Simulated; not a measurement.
# C₂H₁₀AsB: one molecule under many settings, part 2 of 2

Gaussian basis; the settings change from run to run. Earlier steps stand in the parts before.

### Step 7. revPBE0/aug-cc-pVTZ

This run has a grid of angular degree 47, D3(BJ) with three-body dispersion.

in.yaml reads:

```yaml
crystal:
  periodic: [false, false, false]
  atoms:
    - {symbol: C, position_ang: [-0.562643, 0.884922, -1.284862]}
    - {symbol: B, position_ang: [-0.449173, 0.346047, 0.223106]}
    - {symbol: C, position_ang: [0.705545, 0.979928, 1.140694]}
    - {symbol: As, position_ang: [0.047273, -1.740351, 0.044583]}
    - {symbol: H, position_ang: [-1.298896, 0.362979, -1.904299]}
    - {symbol: H, position_ang: [-0.887919, 1.931303, -1.239640]}
    - {symbol: H, position_ang: [0.391071, 0.884104, -1.824704]}
    - {symbol: H, position_ang: [-1.516253, 0.180761, 0.787644]}
    - {symbol: H, position_ang: [0.449102, 2.031497, 1.317354]}
    - {symbol: H, position_ang: [0.809696, 0.521001, 2.128985]}
    - {symbol: H, position_ang: [1.693131, 0.981559, 0.665658]}
    - {symbol: H, position_ang: [0.166409, -2.564638, 1.302901]}
    - {symbol: H, position_ang: [1.333826, -2.184925, -0.614555]}
    - {symbol: H, position_ang: [-0.894072, -2.643286, -0.714063]}
basis:
  gaussian: {orbitals: aug-cc-pVTZ, final_grid: {core_spheres: 20, valence_spheres: 16, degree: 47}}
hamiltonian: {xc: {name: revPBE0}, dispersion: d3bjatm}
```

On the command line:

```bash
$ dft run in.yaml --threads 4 --pin off --events-out ev --progress --plain --max-ram 10444MiB
```

Standard output (excerpt; [...] marks lines left out):

```text
Functional definition: revPBE0
  name "revPBE0"
  cite "Zhang & Yang, Phys. Rev. Lett. 80, 890 (1998) doi:10.1103/PhysRevLett.80.890"
  cite "Adamo & Barone, J. Chem. Phys. 110, 6158 (1999) doi:10.1063/1.478522"
  cite "Perdew, Burke & Ernzerhof, Phys. Rev. Lett. 77, 3865 (1996) doi:10.1103/PhysRevLett.77.3865"
[...]
1745 factors; their error is unknown
[...]
mean field -63751.50753528 eV, -2342.8246895978 hartree, gradient 6.4e-5 eV, S^2 0.000000; 0 other end points of the search recorded, 0 dependent functions left out
reference -63751.50761059 eV, -2342.8246923653 hartree; 30, 30 occupied and 397, 397 virtual orbitals, 1745 factors
Total energy: -63752.14433277 eV, -2342.8480914737 hartree
```

Run time: 23 s. Hardware: 4 threads of Arm Neoverse N1, shared host; peak memory 1.4 GiB.

### Step 8. PBE0/6-31G

This run has charge +1, multiplicity 2, restricted open-shell orbitals, D3(BJ) with three-body dispersion.

Changes to in.yaml since step 7:

```diff
@@ -18,3 +18,6 @@
 basis:
-  gaussian: {orbitals: aug-cc-pVTZ, final_grid: {core_spheres: 20, valence_spheres: 16, degree: 47}}
-hamiltonian: {xc: {name: revPBE0}, dispersion: d3bjatm}
+  gaussian: {orbitals: 6-31G}
+total_charge: 1
+magnetization: {spin_polarized: false, initial_magnetization: 1}
+hamiltonian: {xc: {name: PBE0}, dispersion: d3bjatm}
+output: {forces: true}
```

Launched as before.

Standard output (excerpt; [...] marks lines left out):

```text
Functional definition: PBE0
  name "PBE0"
  cite "Adamo & Barone, J. Chem. Phys. 110, 6158 (1999) doi:10.1063/1.478522"
  cite "Perdew, Burke & Ernzerhof, Phys. Rev. Lett. 77, 3865 (1996) doi:10.1103/PhysRevLett.77.3865"
  parent pbe
[...]
950 factors; integrals over basis functions are off by at most 3.1e-4 eV
[...]
mean field -63722.73728008 eV, -2341.7674022202 hartree, gradient 7.5e-6 eV, S^2 0.750000; 7 other end points of the search recorded, 0 dependent functions left out
[...]
reference -63722.73730281 eV, -2341.7674030557 hartree; 30, 29 occupied and 46, 47 virtual orbitals, 950 factors
Total energy: -63722.99919572 eV, -2341.7770274426 hartree
Atom 0 at    -0.562643     0.884922    -1.284862 Å, force     0.120596    -0.763897     0.662516 eV/Å
Atom 1 at    -0.449173     0.346047     0.223106 Å, force     1.789902     0.978895    -2.005824 eV/Å
[...]
Atom 4 at    -1.298896     0.362979    -1.904299 Å, force     0.067375    -0.381568    -0.006297 eV/Å
Atom 5 at    -0.887919     1.931303    -1.239640 Å, force     0.252901     0.408223     0.309496 eV/Å
Atom 6 at     0.391071     0.884104    -1.824704 Å, force     0.085849     0.247175    -0.372727 eV/Å
Atom 7 at    -1.516253     0.180761     0.787644 Å, force    -0.439953    -0.655822     1.242381 eV/Å
Atom 8 at     0.449102     2.031497     1.317354 Å, force     0.339615     0.280798     0.214219 eV/Å
Atom 9 at     0.809696     0.521001     2.128985 Å, force    -0.336346    -0.058812     0.103284 eV/Å
Atom 10 at     1.693131     0.981559     0.665658 Å, force    -0.034638     0.023767    -0.669871 eV/Å
Atom 11 at     0.166409    -2.564638     1.302901 Å, force    -0.105425     0.413696     0.218212 eV/Å
Atom 12 at     1.333826    -2.184925    -0.614555 Å, force     0.060931     0.670807    -0.080263 eV/Å
Atom 13 at    -0.894072    -2.643286    -0.714063 Å, force    -0.151450     0.282131    -0.043750 eV/Å
Dipole moment:    -0.000053    -0.111564    -0.008049 e Å
```

Run time: 16 s. Hardware: 4 threads of Arm Neoverse N1, shared host; peak memory 0.56 GiB.

Largest force 2.861 eV/Å.

### Step 9. r2SCAN/def2-TZVP

Set apart from the defaults: finite nuclei, D4 dispersion, the search for lower states set to off.

Changes to in.yaml since step 8:

```diff
@@ -18,6 +18,4 @@
 basis:
-  gaussian: {orbitals: 6-31G}
-total_charge: 1
-magnetization: {spin_polarized: false, initial_magnetization: 1}
-hamiltonian: {xc: {name: PBE0}, dispersion: d3bjatm}
-output: {forces: true}
+  gaussian: {orbitals: def2-TZVP, nuclear_model: gaussian}
+hamiltonian: {xc: {name: r2SCAN}, dispersion: d4}
+scf: {lower_state_search: off}
```

The command is unchanged.

Standard output (excerpt; [...] marks lines left out):

```text
Functional definition: r2SCAN
  name "r2SCAN"
  cite "Furness, Kaplan, Ning, Perdew & Sun, J. Phys. Chem. Lett. 11, 8208 (2020) doi:10.1021/acs.jpclett.0c02405"
  cite "Furness, Kaplan, Ning, Perdew & Sun, J. Phys. Chem. Lett. 11, 9248 (2020) doi:10.1021/acs.jpclett.0c03077"
  parent r2scan
[...]
1342 factors; their error is unknown
[...]
mean field -63753.02869316 eV, -2342.8805911188 hartree, gradient 2.1e-6 eV, S^2 0.000000; 0 other end points of the search recorded, 0 dependent functions left out
reference -63753.02870674 eV, -2342.8805916179 hartree; 30, 30 occupied and 171, 171 virtual orbitals, 1342 factors
Total energy: -63753.10096146 eV, -2342.8832469297 hartree
Checks for a lower state left out: stability, starts, cluster_reference, orbital_swaps, neighbouring_geometries, increment
```

Run time: 3.9 s. Hardware: 4 threads of Arm Neoverse N1, shared host; peak memory 0.56 GiB.

### Step 10. revPBE/def2-mTZVP

Options: D4 dispersion, high accuracy.

Changes to in.yaml since step 9:

```diff
@@ -18,4 +18,5 @@
 basis:
-  gaussian: {orbitals: def2-TZVP, nuclear_model: gaussian}
-hamiltonian: {xc: {name: r2SCAN}, dispersion: d4}
-scf: {lower_state_search: off}
+  gaussian: {orbitals: def2-mTZVP}
+hamiltonian: {xc: {name: revPBE}, dispersion: d4}
+accuracy: high
+output: {forces: true}
```

Same command.

Standard output (excerpt; [...] marks lines left out):

```text
Functional definition: revPBE
  name "revPBE"
  cite "Zhang & Yang, Phys. Rev. Lett. 80, 890 (1998) doi:10.1103/PhysRevLett.80.890"
  cite "Perdew, Burke & Ernzerhof, Phys. Rev. Lett. 77, 3865 (1996) doi:10.1103/PhysRevLett.77.3865"
[...]
2628 factors; integrals over basis functions are off by at most 1.6e-8 eV
[...]
mean field -63749.22496969 eV, -2342.7408068593 hartree, gradient 5.1e-8 eV, S^2 0.000000; 0 other end points of the search recorded, 0 dependent functions left out
[...]
reference -63749.22497555 eV, -2342.7408070747 hartree; 30, 30 occupied and 93, 93 virtual orbitals, 2628 factors
Total energy: -63750.09587935 eV, -2342.7728121990 hartree
Atom 0 at    -0.562643     0.884922    -1.284862 Å, force     0.019289    -0.087829     0.080934 eV/Å
Atom 1 at    -0.449173     0.346047     0.223106 Å, force    -0.056241    -0.045588     0.031707 eV/Å
[...]
Atom 4 at    -1.298896     0.362979    -1.904299 Å, force    -0.185557    -0.109914    -0.178306 eV/Å
Atom 5 at    -0.887919     1.931303    -1.239640 Å, force    -0.080501     0.261432    -0.000152 eV/Å
Atom 6 at     0.391071     0.884104    -1.824704 Å, force     0.228623     0.012353    -0.153357 eV/Å
Atom 7 at    -1.516253     0.180761     0.787644 Å, force    -0.161351     0.000502     0.083928 eV/Å
Atom 8 at     0.449102     2.031497     1.317354 Å, force    -0.054220     0.263357     0.050031 eV/Å
Atom 9 at     0.809696     0.521001     2.128985 Å, force     0.043811    -0.092796     0.260356 eV/Å
Atom 10 at     1.693131     0.981559     0.665658 Å, force     0.256218     0.014402    -0.101127 eV/Å
Atom 11 at     0.166409    -2.564638     1.302901 Å, force     0.030766    -0.198081     0.245654 eV/Å
Atom 12 at     1.333826    -2.184925    -0.614555 Å, force     0.263805    -0.118625    -0.133893 eV/Å
Atom 13 at    -0.894072    -2.643286    -0.714063 Å, force    -0.178002    -0.213621    -0.152141 eV/Å
Dipole moment:     0.159723    -0.629385    -0.059096 e Å
```

Wall time 9.5 s (4 threads of Arm Neoverse N1, shared host); peak memory 0.56 GiB.

Largest force 0.415 eV/Å, dipole 3.13 D.

### Step 11. The runs in one table

```csv
level,charge,multiplicity,geometry,functions,energy (eV),time
B2PLYP/def2-TZVPP,0,1,"scaled, point charge",281,-63740.311,2.3 min
BHLYP/aug-cc-pVDZ,0,1,"relaxed, point charge",195,-63751.491,7.5 s
r2SCAN50/pcseg-2,0,1,relaxed,273,-63753.222,9 s
wB97X/6-31G,0,1,relaxed,76,-63743.689,16 s
CAM-B3LYP/cc-pVTZ,0,1,scaled,273,-63757.531,9 s
revPBE0/aug-cc-pVTZ,0,1,relaxed,427,-63752.144,23 s
PBE0/6-31G,1,2,relaxed,76,-63722.999,16 s
r2SCAN/def2-TZVP,0,1,relaxed,201,-63753.101,3.9 s
revPBE/def2-mTZVP,0,1,relaxed,123,-63750.096,9.5 s
```

### Step 12. Outcome

What follows sums up all 2 parts.

```
                                         quantity                       value
                                             runs                           9
                                         quickest     r2SCAN/def2-TZVP, 3.9 s
                                          slowest  B2PLYP/def2-TZVPP, 2.3 min
spread of total energies, same state and geometry                      9.5 eV
```

**Reading.** B2PLYP/def2-TZVPP took 35 times as long as r2SCAN/def2-TZVP. The jobs differ in tasks and options as well as level. Total energies at one charge and spin differ by 10 eV between levels, so only differences within one level mean anything. At the PBE0-D4/def2-TZVP geometry and in the same state, runs without warnings or point charges leave forces up to 0.42 eV/Å (revPBE/def2-mTZVP), against 1.6 eV/Å where the atoms were moved.
